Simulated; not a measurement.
# MoS2: energy over volume and cell shape, part 2 of 3

Aim: map the energy of MoS₂ (P6_3/mmc, No. 194; 6 atoms in the cell) over two coordinates, and find its wells, ridges and stiffness.

DFT PBEsol, scalar-relativistic, plane waves, PAW. Earlier steps stand in the parts before.

## 4. Full relaxation

Input file input.yaml:

```yaml
crystal:
  lattice:
    - [3.1407516797, 0.0, 0.0]
    - [-1.5703758399, 2.7199707416, 0.0]
    - [0.0, 0.0, 12.5342799261]
  atoms:
    - { symbol: Mo, position: [0.3333333333, 0.6666666667, 0.25] }
    - { symbol: Mo, position: [0.6666666667, 0.3333333333, 0.75] }
    - { symbol: S, position: [0.3333333333, 0.6666666667, 0.6255849278] }
    - { symbol: S, position: [0.6666666667, 0.3333333333, 0.1255849278] }
    - { symbol: S, position: [0.3333333333, 0.6666666667, 0.8744150722] }
    - { symbol: S, position: [0.6666666667, 0.3333333333, 0.3744150722] }
basis:
  ecutwfc: 420
kpoints:
  mp_grid: { grid: [12, 12, 4] }
hamiltonian:
  xc: pbesol
scf:
  occupations: { method: gaussian, width: 0.02 }
output:
  forces: true
  stress: true
  eigenvalues: true
relax:
  adjacent_minimum: "off"
  f_tol: 0.005
  max_steps: 80
  cell: { stress_tol: 0.05 }
```

Command:

```bash
$ dft run input.yaml --threads 2 --pin off --max-ram 4096MiB --backend cpu --events-out ev --progress --plain --runs-dir out
```

The program printed:

```text
Warning: RAYON_NUM_THREADS=2 ignored (pool sized by the plan → 2); use --threads N
Engine: dft, x86_64-unknown-linux-gnu
Pseudopotentials: kind: paw
Pseudopotential: Mo, paw, valence charge 14, recommended cutoff 420 eV (normal), Mo.paw
Pseudopotential: S, paw, valence charge 6, recommended cutoff 420 eV (normal), S.paw
Functional definition: PBEsol
  exchange = pbesol_x
  correlation = pbesol_c
Crystal: 6 atoms, lattice volume = 107.077 Å³
Basis set: ecut = 420 eV, 2057 PW (Γ), exchange–correlation on 48×48×180 points (8 copies of the dense FFT grid, shifted against one another)
Bands: 32, of which v1, the nominal top of the filled ones, is band 26 counted from 1 (25 counted from 0)
Symmetry: 24 space group operations
Space group: P63/mmc (ITA 194), of the structure as read, at distance tolerance 4.7e-5 Å
k-points: 57 of 576
Non-local potential: Mo, projectors of the file, l = 0: 3, l = 1: 2, l = 2: 2, l = 3: 1
Non-local potential: S, projectors of the file, l = 0: 2, l = 1: 2, l = 2: 2
PAW form: soft (Blöchl's): semilocal exchange-correlation on the pseudo side does not see the compensation charge
PAW frozen core: Mo, regenerated for the run's functional, and the local potential with it (the file was generated under x = pbe(κ = 0.804, μ = 0.2195149727645171), c = pbe(β = 0.06672455060314922))
PAW frozen core: S, regenerated for the run's functional, and the local potential with it (the file was generated under x = pbe(κ = 0.804, μ = 0.2195149727645171), c = pbe(β = 0.06672455060314922))
PAW one-centre angular grid: Mo, 590 points (default); XC on 64 Gauss nodes
PAW one-centre angular grid: S, 110 points (default); XC on 64 Gauss nodes
Initial density: superposition of atomic densities (neutral atoms: chi_scale 0, normalization atom), corrected by the library's trained network
Initial wavefunctions: pseudopotential atomic-orbital guess
Functional: x = pbesol(κ = 0.804, μ = 0.12345679012345678), c = pbesol(β = 0.046)
SCF iter   1: F=—  HF=-13340.337032 eV  |F-HF|=—  |Δ(HF+E_count)|=         —  Δρ=6.79e-3  dr2=3.84e-2  ethr=1.77e-3  ⟨swp⟩=7.2  Hψ=8155  notcnv=0
preconditioner: auto → Resta (q_TF=auto, 2.419 Å⁻¹)  ε∞=8.5  [insulator: Δε(μ)=0.957 eV  Ē_g=7.838 eV  σ=0.020 eV  W_gap=1.00  n_scr=26 (ndim 8)  ℏωp=21.5 eV  f_vac=0.023  D(μ)=0.00/eV (n_scr^D=0)  ε∞_Penn≈8.5]
SCF iter   2: F=—  HF=-13340.338812 eV  |F-HF|=—  |Δ(HF+E_count)|=   1.78e-3  Δρ=3.64e-3  dr2=6.63e-3  ethr=7.38e-5  ⟨swp⟩=2.4  Hψ=3512  notcnv=0  defer=86
SCF iter   3: F=—  HF=-13340.340276 eV  |F-HF|=—  |Δ(HF+E_count)|=   1.46e-3  Δρ=1.76e-3  dr2=1.73e-3  ethr=1.27e-5  ⟨swp⟩=2.3  Hψ=2732  notcnv=0  defer=86
SCF iter   4: F=—  HF=-13340.340802 eV  |F-HF|=—  |Δ(HF+E_count)|=   5.25e-4  Δρ=1.74e-4  dr2=6.75e-5  ethr=3.32e-6  ⟨swp⟩=2.0  Hψ=2737  notcnv=0  defer=86
SCF iter   5: F=—  HF=-13340.340809 eV  |F-HF|=—  |Δ(HF+E_count)|=   6.76e-6  Δρ=4.37e-5  dr2=3.35e-6  ethr=1.30e-7  ⟨swp⟩=2.0  Hψ=2507  notcnv=0  defer=86
SCF iter   6: F=—  HF=-13340.340811 eV  |F-HF|=—  |Δ(HF+E_count)|=   2.11e-6  Δρ=1.23e-5  dr2=4.46e-7  ethr=6.44e-9  ⟨swp⟩=2.0  Hψ=2555  notcnv=0  defer=86
SCF iter   7: F=-13340.340811 eV  HF=-13340.340811 eV  |F-HF|=1.18e-8  |Δ(HF+E_count)|=   3.22e-7  Δρ=3.48e-6  dr2=1.90e-8  ethr=1.92e-10  ⟨swp⟩=8.6  Hψ=7636  notcnv=0
SCF 1 converged in 7 iterations: F = -13340.340811 eV  dr2 = 1.90e-8
relax step   1: F+E_penalty+E_count = -13340.34081102 eV  Δ(F+E_penalty+E_count) = +0.000e0 eV  max|allowed force component| = 6.033e-3 eV/Å  Δτ_max = 0.0000 Å  P = +0.048 GPa  Ω = 107.077 Å³  (7 SCF iters, dr2 threshold 1.00e-7 eV, accepted)
Crystal: 6 atoms, lattice volume = 107.499 Å³
Initial density: handed on by an earlier stage of this run
Initial wavefunctions: those handed on with the density
iter 1 solved again at ethr=4.96e-7 eV; its pass at ethr=3.10e-3 eV (dr2=2.58e-4 eV) is discarded
SCF iter   1: F=—  HF=-13340.340911 eV  |F-HF|=—  |Δ(HF+E_count)|=         —  Δρ=4.62e-4  dr2=2.31e-4  ethr=4.96e-7  ⟨swp⟩=2.6  Hψ=9650  notcnv=0
preconditioner: auto → Resta (q_TF=auto, 2.417 Å⁻¹)  ε∞=8.5  [insulator: Δε(μ)=0.975 eV  Ē_g=7.853 eV  σ=0.020 eV  W_gap=1.00  n_scr=26 (ndim 8)  ℏωp=21.5 eV  f_vac=0.019  D(μ)=0.00/eV (n_scr^D=0)  ε∞_Penn≈8.5]
SCF iter   2: F=—  HF=-13340.340860 eV  |F-HF|=—  |Δ(HF+E_count)|=   5.11e-5  Δρ=2.37e-4  dr2=7.81e-5  ethr=4.44e-7  ⟨swp⟩=2.4  Hψ=2724  notcnv=0
SCF iter   3: F=—  HF=-13340.340821 eV  |F-HF|=—  |Δ(HF+E_count)|=   3.90e-5  Δρ=1.10e-4  dr2=2.31e-5  ethr=1.50e-7  ⟨swp⟩=2.0  Hψ=2525  notcnv=0
SCF iter   4: F=—  HF=-13340.340822 eV  |F-HF|=—  |Δ(HF+E_count)|=   6.55e-7  Δρ=3.25e-5  dr2=2.18e-6  ethr=4.43e-8  ⟨swp⟩=2.1  Hψ=2324  notcnv=0
SCF iter   5: F=—  HF=-13340.340818 eV  |F-HF|=—  |Δ(HF+E_count)|=   3.65e-6  Δρ=8.28e-6  dr2=1.78e-7  ethr=4.20e-9  ⟨swp⟩=2.1  Hψ=2573  notcnv=0
SCF iter   6: F=-13340.340818 eV  HF=-13340.340818 eV  |F-HF|=4.85e-9  |Δ(HF+E_count)|=   1.04e-7  Δρ=1.68e-6  dr2=2.69e-9  ethr=1.53e-11  ⟨swp⟩=3.9  Hψ=7927  notcnv=0
SCF 2 converged in 6 iterations: F = -13340.340818 eV  dr2 = 2.69e-9
relax step   2: F+E_penalty+E_count = -13340.34081848 eV  Δ(F+E_penalty+E_count) = -7.462e-6 eV  max|allowed force component| = 1.219e-2 eV/Å  Δτ_max = 0.0054 Å  P = -0.026 GPa  Ω = 107.499 Å³  energy of the carried Pulay correction = -3.377e-5 eV  (6 SCF iters, dr2 threshold 7.96e-9 eV, accepted)
Crystal: 6 atoms, lattice volume = 107.446 Å³
Basis set: ecut = 420 eV, 2059 PW (Γ), exchange–correlation on 48×48×180 points (8 copies of the dense FFT grid, shifted against one another)
iter 1 solved again at ethr=6.93e-8 eV; its pass at ethr=3.10e-3 eV (dr2=3.61e-5 eV) is discarded
SCF iter   1: F=—  HF=-13340.340923 eV  |F-HF|=—  |Δ(HF+E_count)|=         —  Δρ=8.56e-5  dr2=3.21e-5  ethr=6.93e-8  ⟨swp⟩=3.2  Hψ=9754  notcnv=0
preconditioner: auto → Resta (q_TF=auto, 2.417 Å⁻¹)  ε∞=8.5  [insulator: Δε(μ)=0.976 eV  Ē_g=7.856 eV  σ=0.020 eV  W_gap=1.00  n_scr=26 (ndim 8)  ℏωp=21.5 eV  f_vac=0.018  D(μ)=0.00/eV (n_scr^D=0)  ε∞_Penn≈8.5]
SCF iter   2: F=—  HF=-13340.340895 eV  |F-HF|=—  |Δ(HF+E_count)|=   2.79e-5  Δρ=4.96e-5  dr2=3.93e-6  ethr=6.17e-8  ⟨swp⟩=2.1  Hψ=2282  notcnv=0
SCF iter   3: F=—  HF=-13340.340894 eV  |F-HF|=—  |Δ(HF+E_count)|=   9.04e-7  Δρ=2.14e-5  dr2=1.83e-6  ethr=7.55e-9  ⟨swp⟩=2.1  Hψ=2621  notcnv=0
SCF iter   4: F=—  HF=-13340.340894 eV  |F-HF|=—  |Δ(HF+E_count)|=   3.61e-7  Δρ=6.67e-6  dr2=6.35e-8  ethr=3.51e-9  ⟨swp⟩=2.0  Hψ=2529  notcnv=0
SCF iter   5: F=-13340.340894 eV  HF=-13340.340894 eV  |F-HF|=8.55e-11  |Δ(HF+E_count)|=   6.59e-9  Δρ=1.55e-6  dr2=3.73e-9  ethr=8.61e-11  ⟨swp⟩=4.1  Hψ=6063  notcnv=0
SCF 3 converged in 5 iterations: F = -13340.340894 eV  dr2 = 3.73e-9
relax step   3: F+E_penalty+E_count = -13340.34089401 eV  Δ(F+E_penalty+E_count) = -7.553e-5 eV  max|allowed force component| = 2.949e-3 eV/Å  Δτ_max = 0.0003 Å  P = +0.010 GPa  Ω = 107.446 Å³  energy of the carried Pulay correction = -2.955e-5 eV  (5 SCF iters, dr2 threshold 4.48e-8 eV, accepted)
Initial wavefunctions: pseudopotential atomic-orbital guess (no wavefunctions were taken with the density)
iter 1 solved again at ethr=1.28e-7 eV; its pass at ethr=3.10e-3 eV (dr2=6.67e-5 eV) is discarded
SCF iter   1: F=—  HF=-13340.340941 eV  |F-HF|=—  |Δ(HF+E_count)|=         —  Δρ=1.89e-5  dr2=1.26e-8  ethr=1.28e-7  ⟨swp⟩=3.8  Hψ=13778  notcnv=0
eigensolver tolerance schedule: the retry pair's looser diagonalisation over-reported the residual by 5308.62 of it (diagonalisation noise at 0.28 of the residual, at the tolerance the schedule requests for it); recorded, not acted on — ethr = c·dr2/N_el stays at c = 1.0e-1
SCF iter   2: F=—  HF=-13340.340919 eV  |F-HF|=—  |Δ(HF+E_count)|=   2.22e-5  Δρ=9.53e-6  dr2=4.13e-9  ethr=2.42e-11  ⟨swp⟩=3.0  Hψ=4132  notcnv=0
SCF iter   3: F=—  HF=-13340.340920 eV  |F-HF|=—  |Δ(HF+E_count)|=   6.81e-7  Δρ=1.15e-6  dr2=2.97e-10  ethr=7.95e-12  ⟨swp⟩=2.0  Hψ=2561  notcnv=0
SCF iter   4: F=-13340.340920 eV  HF=-13340.340920 eV  |F-HF|=2.16e-10  |Δ(HF+E_count)|=   8.56e-9  Δρ=2.36e-7  dr2=5.85e-11  ethr=1.00e-12  ⟨swp⟩=5.1  Hψ=6564  notcnv=0
SCF 4 converged in 4 iterations: F = -13340.340920 eV  dr2 = 5.85e-11
relax step   4: F+E_penalty+E_count = -13340.34091997 eV  Δ(F+E_penalty+E_count) = -2.596e-5 eV  max|allowed force component| = 2.953e-3 eV/Å  Δτ_max = 0.0000 Å  P = +0.010 GPa  Ω = 107.446 Å³  stress off target by 4.54e-2 GPa  SCF on the basis re-selected at this cell (its energy is not comparable with the rows above)  (4 SCF iters)
basis re-selected at this cell: Δ(F+E_penalty+E_count) = -2.596e-5 eV, ΔP = +0.000 GPa vs the last step (what re-selecting the basis moved, of the pressure what is left beyond the Pulay correction that the steps carried, after the strain that the cell walked since its last selection, with what the two solves' SCF thresholds leave and, on support functions, any second-order correction that the steps lacked; it is no measure of the basis error at this ecutwfc). This SCF's stress stands 4.54e-2 GPa from its target on what of the cell is left free (relax.cell.stress_tol is 5.00e-2 GPa) and its largest allowed force component is 2.95e-3 eV/Å (relax.f_tol is 5.00e-3 eV/Å): within both
SCF converged after 4 iterations
Free energy (F): -13340.340920 eV
Harris-Foulkes:  -13340.340920 eV  (|F-HF|=2.16e-10)
Internal energy: -13340.340920 eV  (E = F + TS)
E sigma→0 (E₀):  -13340.340920 eV
Fermi energy:    11.154101 eV
--- Per-component energies (eV) ---
  E_band       = -320.274994
  E_kinetic    = 1313.349133
  E_local      = -4119.398526  (includes V_loc(G=0)·N_el)
  E_nonlocal   = 402.866998
  E_hartree    = 1600.978513
  E_xc         = -751.665044
  E_vxc        = -809.564342  (∫ρ·V_xc dr)
  E_paw        = -8623.834168  (= ΣΔE_a)
  E_vpaw       = -309.485056  (= ΣTr[D̂ρ^β])
  E_aug_tail   = 0.000062  (compensation charges beyond the density's cutoff)
  E_ewald      = -3163.304283
  E_core_change = 0.666396  (= ΣΔE_core)
  E_smearing   = -0.000000  (= −TS)
  E_closure    = -0.000000  (closes the sum)
  Σ components = -13340.340920   (vs F -13340.340920, Δ=0.00e0)
--- Forces (eV/Å), atoms counted from 1 ---
  atom   1  Mo     0.00000000     0.00000000    -0.00000000
  atom   2  Mo     0.00000000    -0.00000000     0.00000000
  atom   3  S      0.00000000     0.00000000    -0.00295261
  atom   4  S     -0.00000000     0.00000000    -0.00295261
  atom   5  S      0.00000000     0.00000000     0.00295261
  atom   6  S     -0.00000000     0.00000000     0.00295261
  max |Σ_I F_I| component: 2.31e-17 eV/Å
--- Stress (GPa, compression-positive) ---
       -0.008018       0.000000      -0.000000
       -0.000000      -0.008018      -0.000000
       -0.000000      -0.000000       0.045357
  P = ⅓ Tr σ = 0.0098 GPa (0.098 kbar)
--- Band table (eV; the first three rows and the last of 57) ---
  k-point 0: bands = ["-50.6369", "-50.6369", "-24.8434", "-24.8433", "-24.5792", "-24.5792", "-24.5792", "-24.5792", "-4.2789", "-4.0708", "-2.9925", "-2.6401", "3.8280", "4.7036", "7.2730", "7.4404", "7.4404", "7.4490", "7.4490", "8.5858", "8.5858", "8.6179", "8.6179", "9.3568", "9.5293", "10.6663", "12.9390", "12.9390", "12.9588", "12.9588", "13.1571", "13.1571"]
  k-point 1: bands = ["-50.6369", "-50.6369", "-24.8434", "-24.8434", "-24.5792", "-24.5792", "-24.5792", "-24.5792", "-4.2536", "-4.1082", "-2.9350", "-2.6875", "3.9316", "4.5379", "7.4416", "7.4416", "7.4477", "7.4477", "7.5214", "8.5905", "8.5905", "8.6132", "8.6132", "8.7820", "9.9911", "10.5949", "12.9401", "12.9401", "12.9533", "12.9533", "13.1786", "13.1786"]
  k-point 2: bands = ["-50.6369", "-50.6369", "-24.8434", "-24.8434", "-24.5792", "-24.5792", "-24.5792", "-24.5792", "-4.1867", "-4.1867", "-2.8064", "-2.8064", "4.2067", "4.2067", "7.4446", "7.4446", "7.4446", "7.4446", "8.1001", "8.1001", "8.6018", "8.6018", "8.6018", "8.6018", "10.3735", "10.3735", "12.9447", "12.9447", "12.9447", "12.9447", "13.2260", "13.2260"]
  k-point 56: bands = ["-50.5860", "-50.5860", "-24.9046", "-24.9046", "-24.8546", "-24.8546", "-24.7437", "-24.7437", "-1.8550", "-1.8550", "-1.8322", "-1.8322", "4.4631", "4.4631", "5.3061", "5.3061", "5.8578", "5.8578", "6.3509", "6.3509", "7.2191", "7.2191", "7.8618", "7.8618", "10.0488", "10.0488", "11.8676", "11.8676", "13.0452", "13.0452", "13.7366", "13.7366"]
--- Relaxed structure (3 steps of the walk, 3 accepted, 1 SCFs on fresh bases) ---
  F+E_penalty+E_count = -13340.34091997 eV   max|allowed force component| = 2.953e-3 eV/Å   (the final SCF, on the basis selected at the relaxed cell)
  cell:  # Å, volume = 107.4458 Å³
    - [3.1416453610622486, 2.88757926289763e-11, 0.0]
    - [-1.5708226805561312, 2.7207446923470044, 0.0]
    - [0.0, 0.0, 12.570263993334963]
  atoms:
    - { symbol: Mo, position: [0.33333333333333337, 0.6666666666666666, 0.25000000000000006] }
    - { symbol: Mo, position: [0.6666666666666666, 0.3333333333333333, 0.7500000000000002] }
    - { symbol: S, position: [0.33333333333333337, 0.6666666666666666, 0.6259932117092443] }
    - { symbol: S, position: [0.6666666666666666, 0.3333333333333333, 0.1259932117092443] }
    - { symbol: S, position: [0.33333333333333337, 0.6666666666666666, 0.8740067882907558] }
    - { symbol: S, position: [0.6666666666666666, 0.3333333333333333, 0.37400678829075584] }
```

Run time: 15 s. Hardware: 2 threads of AMD EPYC 7R43 (Zen 3), shared host; peak memory 0.52 GiB.

Step by step:

| step | E - E(step 1) (eV/cell) | largest force component (eV/Å) | pressure (GPa) | volume (Å³) |
| --- | --- | --- | --- | --- |
| 1 | 0.0000 | 0.0060 | 0.05 | 107.08 |
| 2 | 0.0000 | 0.0122 | -0.03 | 107.50 |
| 3 | -0.0001 | 0.0029 | 0.01 | 107.45 |
| 4 | -0.0001 | 0.0030 | 0.01 | 107.45 |

Step 1 is the start. Step 4 repeats the geometry before it on a plane-wave basis chosen anew for that cell, so its energy need not be comparable with the rows above.

|  | before | after | change |
| --- | --- | --- | --- |
| a (Å) | 3.141 | 3.142 | 0.0 % |
| b (Å) | 3.141 | 3.142 | 0.0 % |
| c (Å) | 12.534 | 12.570 | +0.3 % |
| volume (Å³/atom) | 17.85 | 17.91 | +0.3 % |
| shortest distance (Å) | 2.392 | 2.392 | 0.0 % |
| space group (0.01 Å) | P6_3/mmc | P6_3/mmc | same |

Forces and stress were held to the start's 24 operations: a distortion of lower symmetry was not tested.

## 5. Reference cell

Input file input.yaml:

```yaml
crystal:
  lattice:
    - [3.1416453611, 0.0, 0.0]
    - [-1.5708226806, 2.7207446923, 0.0]
    - [0.0, 0.0, 12.5702639933]
  atoms:
    - { symbol: Mo, position: [0.3333333333, 0.6666666667, 0.25] }
    - { symbol: Mo, position: [0.6666666667, 0.3333333333, 0.75] }
    - { symbol: S, position: [0.3333333333, 0.6666666667, 0.6259932117] }
    - { symbol: S, position: [0.6666666667, 0.3333333333, 0.1259932117] }
    - { symbol: S, position: [0.3333333333, 0.6666666667, 0.8740067883] }
    - { symbol: S, position: [0.6666666667, 0.3333333333, 0.3740067883] }
basis:
  ecutwfc: 420
kpoints:
  mp_grid: { grid: [12, 12, 4] }
hamiltonian:
  xc: pbesol
scf:
  occupations: { method: cold, width: 0.2 }
output:
  forces: true
  stress: true
  eigenvalues: true
```

Command:

```bash
$ dft run input.yaml --threads 2 --pin off --max-ram 4096MiB --backend cpu --events-out ev --progress --plain --runs-dir out
```

The program printed, cut to the lines that bear on the results:

```text
Warning: RAYON_NUM_THREADS=2 ignored (pool sized by the plan → 2); use --threads N
[...]
Pseudopotentials: kind: paw
Pseudopotential: Mo, paw, valence charge 14, recommended cutoff 420 eV (normal), Mo.paw
Pseudopotential: S, paw, valence charge 6, recommended cutoff 420 eV (normal), S.paw
Functional definition: PBEsol
[...]
Crystal: 6 atoms, lattice volume = 107.446 Å³
[...]
  atom   3  S     -0.00000000     0.00000000    -0.00294972
  atom   4  S      0.00000000    -0.00000000    -0.00294972
  atom   5  S      0.00000000     0.00000000     0.00294972
  atom   6  S     -0.00000000    -0.00000000     0.00294972
[...]
--- Stress (GPa, compression-positive) ---
       -0.008027       0.000000       0.000000
        0.000000      -0.008027       0.000000
        0.000000       0.000000       0.045338
  P = ⅓ Tr σ = 0.0098 GPa (0.098 kbar)
--- Band table (eV; the first three rows and the last of 57) ---
[...]
```

Wall time 4.8 s (2 threads of AMD EPYC 7R43 (Zen 3), shared host); peak memory 0.5 GiB.

## 6. Setting up the map

The energy is mapped over volume and the cell's shape.

First coordinate, volume per atom: 11 values from 15.76 to 20.06 Å³. Second coordinate, c/a of the conventional cell: 11 values from 3.335 to 4.800.

Nothing else is relaxed (fractional coordinates fixed). Energies count from the relaxed crystal. Points are written as (first, second).

Of the runs on the grid, 8 are shown in the steps below; the others differ only in the two coordinates.

## 7. Grid point (15.76 Å³, 3.335)

Edit input.yaml of step 5 so:

```diff
@@ -2,5 +2,5 @@
   lattice:
-    - [3.1416453611, 0.0, 0.0]
-    - [-1.5708226806, 2.7207446923, 0.0]
-    - [0.0, 0.0, 12.5702639933]
+    - [3.1988984238, 0.0, 0.0]
+    - [-1.5994492119, 2.7703272991, 0.0]
+    - [0.0, 0.0, 10.6696058026]
   atoms:
```

Command:

```bash
$ dft run input.yaml --threads 2 --pin off --max-ram 4096MiB --backend cpu --events-out ev --progress --plain --runs-dir out
```

The program printed, cut to the lines that bear on the results:

```text
Warning: RAYON_NUM_THREADS=2 ignored (pool sized by the plan → 2); use --threads N
[...]
Pseudopotentials: kind: paw
Pseudopotential: Mo, paw, valence charge 14, recommended cutoff 420 eV (normal), Mo.paw
Pseudopotential: S, paw, valence charge 6, recommended cutoff 420 eV (normal), S.paw
Functional definition: PBEsol
[...]
Crystal: 6 atoms, lattice volume = 94.554 Å³
[...]
  atom   3  S     -0.00000000     0.00000000    -4.78568589
  atom   4  S     -0.00000000    -0.00000000    -4.78568589
  atom   5  S     -0.00000000     0.00000000     4.78568589
  atom   6  S     -0.00000000    -0.00000000     4.78568589
[...]
--- Stress (GPa, compression-positive) ---
       16.967509       0.000000       0.000000
       -0.000000      16.967509       0.000000
        0.000000       0.000000      49.614411
  P = ⅓ Tr σ = 27.8498 GPa (278.498 kbar)
--- Band table (eV; the first three rows and the last of 57) ---
[...]
```

Wall time 3.2 s (2 threads of AMD EPYC 7R43 (Zen 3), shared host); peak memory 0.48 GiB.

That is 382 meV/atom from the zero.

## 8. Grid point (18.34 Å³, 3.587)

Edit input.yaml of step 7 so:

```diff
@@ -2,5 +2,5 @@
   lattice:
-    - [3.1988984238, 0.0, 0.0]
-    - [-1.5994492119, 2.7703272991, 0.0]
-    - [0.0, 0.0, 10.6696058026]
+    - [3.2839288221, 0.0, 0.0]
+    - [-1.6419644111, 2.8439657841, 0.0]
+    - [0.0, 0.0, 11.7804378635]
   atoms:
```

Command:

```bash
$ dft run input.yaml --threads 2 --pin off --max-ram 4096MiB --backend cpu --events-out ev --progress --plain --runs-dir out
```

The program printed, cut to the lines that bear on the results:

```text
[...]
SCF converged after 8 iterations
Stability not checked: this state was not tested for a lower state beside it, because cold or Methfessel-Paxton smearing, or corrected tetrahedra, fill the levels in a way that the test cannot read (fill_not_monotonic; see scf.lower_state_search)
Free energy (F): -13339.873096 eV
[...]
E sigma→0 (E₀):  -13339.873031 eV
Entropy (-TS):   -0.000195 eV (-0.033 meV/atom)
[...]
  atom   3  S     -0.00000000    -0.00000000    -0.96977815
  atom   4  S     -0.00000000     0.00000000    -0.96977815
  atom   5  S      0.00000000    -0.00000000     0.96977815
  atom   6  S     -0.00000000     0.00000000     0.96977815
[...]
--- Stress (GPa, compression-positive) ---
       -8.018356       0.000000       0.000000
        0.000000      -8.018356      -0.000000
        0.000000      -0.000000       9.377100
  P = ⅓ Tr σ = -2.2199 GPa (-22.199 kbar)
--- Band table (eV; the first three rows and the last of 57) ---
[...]
```

Wall time 4.1 s (2 threads of AMD EPYC 7R43 (Zen 3), shared host); peak memory 0.5 GiB.

Energy on the map's scale: 78 meV/atom.

## 9. Grid point (18.34 Å³, 4.001)

Edit input.yaml of step 8 so:

```diff
@@ -2,5 +2,5 @@
   lattice:
-    - [3.2839288221, 0.0, 0.0]
-    - [-1.6419644111, 2.8439657841, 0.0]
-    - [0.0, 0.0, 11.7804378635]
+    - [3.1665563535, 0.0, 0.0]
+    - [-1.5832781768, 2.7423182446, 0.0]
+    - [0.0, 0.0, 12.6699371631]
   atoms:
```

Command:

```bash
$ dft run input.yaml --threads 2 --pin off --max-ram 4096MiB --backend cpu --events-out ev --progress --plain --runs-dir out
```

The program printed, cut to the lines that bear on the results:

```text
[...]
SCF converged after 9 iterations
Stability not checked: this state was not tested for a lower state beside it, because cold or Methfessel-Paxton smearing, or corrected tetrahedra, fill the levels in a way that the test cannot read (fill_not_monotonic; see scf.lower_state_search)
Free energy (F): -13340.312711 eV
F+E_penalty+E_count: -13340.312712 eV  (lagrangian_ev)
[...]
E sigma→0 (E₀):  -13340.312711 eV
[...]
  atom   3  S     -0.00000000    -0.00000000     0.38384868
  atom   4  S      0.00000000     0.00000000     0.38384868
  atom   5  S     -0.00000000    -0.00000000    -0.38384868
  atom   6  S      0.00000000     0.00000000    -0.38384868
[...]
--- Stress (GPa, compression-positive) ---
       -3.346331      -0.000000      -0.000000
       -0.000000      -3.346331      -0.000000
       -0.000000      -0.000000      -3.638552
  P = ⅓ Tr σ = -3.4437 GPa (-34.437 kbar)
--- Band table (eV; the first three rows and the last of 57) ---
[...]
```

Run time: 4.4 s. Hardware: 2 threads of AMD EPYC 7R43 (Zen 3), shared host; peak memory 0.5 GiB.

That is 4.7 meV/atom from the zero.

(Part 2 of 3 ends here.)
